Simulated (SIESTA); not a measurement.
Al2Pd under changes of volume

One of the cells (17.449 Å³/atom); the others are scaled copies at fixed shape and fractional positions:

```xyz
3
Lattice="0.0000 2.9691 2.9691 2.9691 0.0000 2.9691 2.9691 2.9691 0.0000" Properties=species:S:1:pos:R:3 pbc="T T T"
Pd    0.0000    0.0000    0.0000
Al    4.4536    4.4536    4.4536
Al    1.4845    1.4845    1.4845
```

The cell comes from a database or a generator and needn't be the stable form of this composition.

- Program: SIESTA 5.4.2
- Functional: PBEsol
- Potentials or basis: PseudoDojo 0.4 standard (PBEsol files)
- Basis: DZP (energy shift 0.003 Ry; two zetas on semicore shells)
- Grid cutoff: 800 Ry
- Energy shift: 0.003 Ry
- k mesh: 8 × 8 × 8
- Occupations: fermi-dirac, width 0.05 eV
- Spin: no spin polarisation

```csv
volume (Å³/atom),energy over the lowest point (meV/atom),pressure (GPa)
16.080,26.06,8.8
16.423,?,?
16.765,1.56,2.9
17.449,0.00,-1.9
17.791,6.34,-4.0
18.133,16.75,-5.7
```

**Question.** What does the run at 16.423 Å³/atom give?

**Answer.** Energy over the lowest point 10.65 meV/atom; pressure 5.7 GPa.

Worked out: A Birch-Murnaghan fit of order 3 (a polynomial in V^(-2/3)) to the other rows has its minimum at 17.15 Å³/atom with B0 = V·E''(V) = 118 GPa and B' = 4.6. It gives 10.59 meV/atom at 16.423 Å³/atom, against the run's 10.65, and -dE/dV = 5.7 GPa, against 5.7.

Energies are extrapolated to zero smearing.

Caveats: the basis of atomic orbitals isn't converged, which shifts pressures, moduli and gaps.

Time and hardware: 6 timed runs behind this (PBEsol single point; inputs of 3 atoms) took 3.1 to 3.4 min of wall time each (median 3.2 min), on one thread of AMD EPYC 7R43 (Zen 3). Launch command of the longest: `siesta Al2Pd.fdf > Al2Pd.out 2>&1`. The hosts were shared with other jobs, which can slow a run.
